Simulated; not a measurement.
# The cluster Si2O4: a spread of methods and bases

How do the results and run time of the cluster Si2O4 respond when the settings are drawn wide?

The runs use an electronic-structure code, Gaussian basis; the settings change from run to run.

## Step 1: The geometry

An earlier PBE0-D4/def2-SVP relaxation fixed the geometry.

6 atoms, charge 0, spin multiplicity 1.

Atoms are counted from 1 here; the program's logs count them from 0.

Angles: Si2–Si1–O3 44.5°, Si2–Si1–O4 44.5°, Si2–Si1–O6 180.0°, O3–Si1–O4 89.1°, O3–Si1–O6 135.5°, O4–Si1–O6 135.5°, Si1–Si2–O3 44.5°, Si1–Si2–O4 44.5°, Si1–Si2–O5 180.0°, O3–Si2–O4 89.1°, O3–Si2–O5 135.5°, O4–Si2–O5 135.5°, Si1–O3–Si2 90.9°, Si1–O4–Si2 90.9°.

## Step 2: r2SCAN0/ANO-RCC-VTZP

Set apart from the defaults: atoms shaken by 0.03 Å.

in.yaml reads:

```yaml
crystal:
  periodic: [false, false, false]
  atoms:
    - {symbol: Si, position_ang: [0.108756, -1.173654, 0.059683]}
    - {symbol: Si, position_ang: [-0.167434, 1.173833, -0.154988]}
    - {symbol: O, position_ang: [-0.580361, -0.131519, -1.021612]}
    - {symbol: O, position_ang: [0.562297, 0.204714, 1.032288]}
    - {symbol: O, position_ang: [-0.308690, 2.694227, -0.288376]}
    - {symbol: O, position_ang: [0.283471, -2.683903, 0.256907]}
basis:
  gaussian: {orbitals: ANO-RCC-VTZP}
hamiltonian: {xc: {name: r2SCAN0}}
scf: {omitted_lower_state_checks: [starts]}
```

Started as:

```
> dft run in.yaml --threads 4 --pin off --events-out ev --progress --plain --max-ram 3916MiB
```

Standard output:

```text
Functional definition: r2SCAN0
  name "r2SCAN0"
  cite "Bursch, Neugebauer, Ehlert & Grimme, J. Chem. Phys. 156, 134105 (2022) doi:10.1063/5.0086040"
  cite "Furness, Kaplan, Ning, Perdew & Sun, J. Phys. Chem. Lett. 11, 8208 (2020) doi:10.1021/acs.jpclett.0c02405"
  cite "Furness, Kaplan, Ning, Perdew & Sun, J. Phys. Chem. Lett. 11, 9248 (2020) doi:10.1021/acs.jpclett.0c03077"
  parent r2scan
  parameter a = 0.25
  parameter k0 = 0.174
  parameter k1 = 0.065
  parameter a1 = 4.9479
  exchange = (1 - a)*r2scan_x(k0 = k0, k1 = k1, a1 = a1) + a*exact_x
  correlation = r2scan_c
these checks for a lower state are left out or cut short: starts
1550 factors; their error is unknown
mean field evaluation 1: about -23966.4662 eV, gradient 1.0e2 eV
mean field evaluation 2: about -23895.8946 eV, gradient 2.0e2 eV
mean field evaluation 4: about -23983.1329 eV, gradient 1.2e1 eV
mean field evaluation 8: about -23983.3654 eV, gradient 7.6e-2 eV
mean field evaluation 16: about -23983.5479 eV, gradient 5.8e-5 eV
mean field -23983.54792877 eV, -881.3791297496 hartree, gradient 5.8e-5 eV, S^2 0.000000; 0 other end points of the search recorded, 0 dependent functions left out
reference -23983.54794772 eV, -881.3791304459 hartree; 30, 30 occupied and 158, 158 virtual orbitals, 1550 factors
Total energy: -23983.54794772 eV, -881.3791304459 hartree
Relativity: scalar
Checks for a lower state left out: starts
```

Run time: 6.5 s. Hardware: 4 threads of Arm Neoverse V2, shared host.

## Step 3: PBE0-DH/6-31G*

in.yaml reads:

```yaml
crystal:
  periodic: [false, false, false]
  atoms:
    - {symbol: Si, position_ang: [0.124315, -1.186426, 0.119520]}
    - {symbol: Si, position_ang: [-0.124310, 1.186434, -0.119485]}
    - {symbol: O, position_ang: [-0.543343, -0.161112, -1.034370]}
    - {symbol: O, position_ang: [0.543330, 0.161120, 1.034418]}
    - {symbol: O, position_ang: [-0.281122, 2.683022, -0.270268]}
    - {symbol: O, position_ang: [0.281110, -2.683027, 0.270194]}
basis:
  gaussian: {orbitals: "6-31G*"}
hamiltonian: {xc: {name: PBE0-DH}}
scf: {omitted_lower_state_checks: [starts]}
```

Same command.

Standard output:

```text
Functional definition: PBE0-DH
  name "PBE0-DH"
  cite "Brémond & Adamo, J. Chem. Phys. 135, 024106 (2011) doi:10.1063/1.3604569"
  cite "Perdew, Burke & Ernzerhof, Phys. Rev. Lett. 77, 3865 (1996) doi:10.1103/PhysRevLett.77.3865"
  parameter a = 1/2
  parameter c = 1/8
  exchange = (1 - a)*pbe_x + a*exact_x
  correlation = (1 - c)*pbe_c + c*(mp2_os + mp2_ss)
these checks for a lower state are left out or cut short: starts
830 factors; integrals over basis functions are off by at most 8.7e-4 eV
mean field evaluation 1: about -23911.3193 eV, gradient 8.3e1 eV
mean field evaluation 2: about -23911.6343 eV, gradient 8.3e1 eV
mean field evaluation 4: about -23923.0975 eV, gradient 2.3e1 eV
mean field evaluation 8: about -23924.1919 eV, gradient 6.4e-1 eV
mean field evaluation 16: about -23924.1932 eV, gradient 3.0e-4 eV
mean field -23924.19322222 eV, -879.1978845161 hartree, gradient 3.5e-6 eV, S^2 0.000000; 0 other end points of the search recorded, 0 dependent functions left out
14 core orbitals not correlated: weight in the atoms' cores, before any rotation towards them, 1.000 or more for the frozen orbitals, at most 0.000 for the correlated occupied ones
reference -23924.19324186 eV, -879.1978852376 hartree; 16, 16 occupied and 68, 68 virtual orbitals, 830 factors
second order -31.09629219 eV of doubles, -0.00000000 eV of singles
Total energy: -23928.08027838 eV, -879.3407311951 hartree
Checks for a lower state left out: starts
```

Wall time 1.6 s (4 threads of Arm Neoverse V2, shared host).

## Step 4: revPBE0/x2c-TZVPPall

Options: atoms shaken by 0.03 Å, a point charge of 2.00 e beside it.

in.yaml reads:

```yaml
crystal:
  periodic: [false, false, false]
  atoms:
    - {symbol: Si, position_ang: [0.133508, -1.206723, 0.140584]}
    - {symbol: Si, position_ang: [-0.146823, 1.191786, -0.100532]}
    - {symbol: O, position_ang: [-0.596832, -0.253978, -1.005362]}
    - {symbol: O, position_ang: [0.500779, 0.112223, 1.032117]}
    - {symbol: O, position_ang: [-0.340178, 2.634925, -0.274117]}
    - {symbol: O, position_ang: [0.324969, -2.695690, 0.326745]}
basis:
  gaussian: {orbitals: x2c-TZVPPall, point_charges: [{charge: 2.00, position_ang: [4.996, -0.528, -0.354]}]}
hamiltonian: {xc: {name: revPBE0}}
scf: {omitted_lower_state_checks: [starts]}
```

Launched as before.

Standard output:

```text
Functional definition: revPBE0
  name "revPBE0"
  cite "Zhang & Yang, Phys. Rev. Lett. 80, 890 (1998) doi:10.1103/PhysRevLett.80.890"
  cite "Adamo & Barone, J. Chem. Phys. 110, 6158 (1999) doi:10.1063/1.478522"
  cite "Perdew, Burke & Ernzerhof, Phys. Rev. Lett. 77, 3865 (1996) doi:10.1103/PhysRevLett.77.3865"
  parameter a = 0.25
  parameter kappa = 1.245
  parameter beta = 0.06672455060314922
  exchange = (1 - a)*pbe_x(kappa = kappa, mu = beta*pi^2/3) + a*exact_x
  correlation = pbe_c(beta = beta)
these checks for a lower state are left out or cut short: starts
1208 factors; their error is unknown
mean field evaluation 1: about -23965.2149 eV, gradient 1.0e2 eV
mean field evaluation 2: about -23886.4030 eV, gradient 2.1e2 eV
mean field evaluation 4: about -23982.0479 eV, gradient 1.3e1 eV
mean field evaluation 8: about -23982.3250 eV, gradient 9.9e-2 eV
mean field evaluation 16: about -23982.3685 eV, gradient 1.0e-4 eV
mean field -23982.36849707 eV, -881.3357864342 hartree, gradient 1.5e-5 eV, S^2 0.000000; 0 other end points of the search recorded, 0 dependent functions left out
reference -23982.36853189 eV, -881.3357877138 hartree; 30, 30 occupied and 178, 178 virtual orbitals, 1208 factors
Total energy: -23982.36853189 eV, -881.3357877138 hartree
Relativity: scalar
Checks for a lower state left out: starts
```

Run time: 2.2 s. Hardware: 4 threads of Arm Neoverse V2, shared host.

## Step 5: B97M-V/6-31G*

Set apart from the defaults: atoms shaken by 0.08 Å, a grid of angular degree 11, high accuracy.

in.yaml reads:

```yaml
crystal:
  periodic: [false, false, false]
  atoms:
    - {symbol: Si, position_ang: [0.172501, -1.256929, 0.186920]}
    - {symbol: Si, position_ang: [-0.141630, 1.273373, -0.213171]}
    - {symbol: O, position_ang: [-0.584771, -0.163628, -0.975212]}
    - {symbol: O, position_ang: [0.577456, 0.097346, 0.991430]}
    - {symbol: O, position_ang: [-0.313011, 2.858975, -0.208694]}
    - {symbol: O, position_ang: [0.208275, -2.776379, 0.231151]}
basis:
  gaussian: {orbitals: "6-31G*", final_grid: {core_spheres: 5, valence_spheres: 4, degree: 11}}
hamiltonian: {xc: {name: B97M-V}}
accuracy: high
scf: {omitted_lower_state_checks: [starts]}
output: {forces: true}
```

Same command.

Standard output:

```text
Functional definition: B97M-V
  name "B97M-V"
  cite "Mardirossian & Head-Gordon, J. Chem. Phys. 142, 074111 (2015) doi:10.1063/1.4907719"
  cite "Becke, J. Chem. Phys. 107, 8554 (1997) doi:10.1063/1.475007"
  cite "Vydrov & Van Voorhis, J. Chem. Phys. 133, 244103 (2010) doi:10.1063/1.3521275"
  # Of w^i u^j: cxij and so on, Table III.
  parameter cx00 = 1.000
  parameter cx01 = 1.308
  parameter cx02 = 1.901
  parameter cx10 = 0.416
  parameter cx11 = 3.070
  parameter css00 = 1.000
  parameter css02 = -1.855
  parameter css10 = -5.668
  parameter css32 = -20.497
  parameter css42 = -20.364
  parameter cos00 = 1.000
  parameter cos01 = 1.573
  parameter cos03 = -6.298
  parameter cos10 = 2.535
  parameter cos32 = -6.427
  parameter b = 6.0
  parameter c = 0.01
  gx(w, u) = cx00 + cx01*u + cx02*u^2 + (cx10 + cx11*u)*w
  gss(w, u) = css00 + css02*u^2 + css10*w + (css32*w^3 + css42*w^4)*u^2
  gos(w, u) = cos00 + cos01*u + cos03*u^3 + cos10*w + cos32*w^3*u^2
  exchange = spin_sum(e_x_unif_s*gx(b97_w, b97_u_x))
  correlation = spin_sum(e_c_pw_mod_same_spin*gss(b97_w, b97_u_same))
      + integral(e_c_pw_mod_opposite_spin*gos(b97_w_opposite, b97_u_opposite)) + vv10(b, c)
these checks for a lower state are left out or cut short: starts
1961 factors; integrals over basis functions are off by at most 1.2e-8 eV
mean field evaluation 1: about -23918.0676 eV, gradient 1.0e2 eV
mean field evaluation 2: about -23757.1401 eV, gradient 2.6e2 eV
mean field evaluation 4: about -23938.0188 eV, gradient 1.7e1 eV
mean field evaluation 8: about -23938.5229 eV, gradient 3.5e-1 eV
mean field evaluation 16: about -23938.5952 eV, gradient 3.0e-4 eV
mean field -23938.59522530 eV, -879.7271483673 hartree, gradient 2.0e-8 eV, S^2 0.000000; 0 other end points of the search recorded, 0 dependent functions left out
the calculation of the forces begins
reference -23938.59523823 eV, -879.7271488423 hartree; 30, 30 occupied and 68, 68 virtual orbitals, 1961 factors
Total energy: -23938.59523823 eV, -879.7271488423 hartree
Atom 0 at     0.172501    -1.256929     0.186920 Å, force    -1.396389     1.704591    -1.661884 eV/Å
Atom 1 at    -0.141630     1.273373    -0.213171 Å, force     0.092860    -0.298475     1.587097 eV/Å
Atom 2 at    -0.584771    -0.163628    -0.975212 Å, force     0.145192     0.192860    -0.252548 eV/Å
Atom 3 at     0.577456     0.097346     0.991430 Å, force     0.486995     1.852291     0.445778 eV/Å
Atom 4 at    -0.313011     2.858975    -0.208694 Å, force     0.470114    -4.043983    -0.268280 eV/Å
Atom 5 at     0.208275    -2.776379     0.231151 Å, force     0.201228     0.592717     0.149836 eV/Å
Dipole moment:     0.079788     0.076462    -0.053475 e Å
Checks for a lower state left out: starts
```

It took 15 s on 4 threads of Arm Neoverse V2, shared host.

Largest force 4.080 eV/Å, dipole 0.59 D.

## Step 6: All runs side by side

| level | charge | multiplicity | geometry | functions | energy (eV) | time |
| --- | --- | --- | --- | --- | --- | --- |
| r2SCAN0/ANO-RCC-VTZP | 0 | 1 | shaken | 188 | -23983.548 | 6.5 s |
| PBE0-DH/6-31G* | 0 | 1 | relaxed | 98 | -23928.080 | 1.6 s |
| revPBE0/x2c-TZVPPall | 0 | 1 | shaken, point charge | 208 | -23982.369 | 2.2 s |
| B97M-V/6-31G* | 0 | 1 | shaken | 98 | -23938.595 | 15 s |

## Step 7: What came out

| quantity | value |
| --- | --- |
| runs | 4 |
| quickest | PBE0-DH/6-31G*, 1.6 s |
| slowest | B97M-V/6-31G*, 15 s |

What this shows: The runs differ in state or geometry as well as level, so their energies can't be set against each other. Run time spans a factor of 9, from PBE0-DH/6-31G* to B97M-V/6-31G*. The jobs differ in tasks and options as well as level.
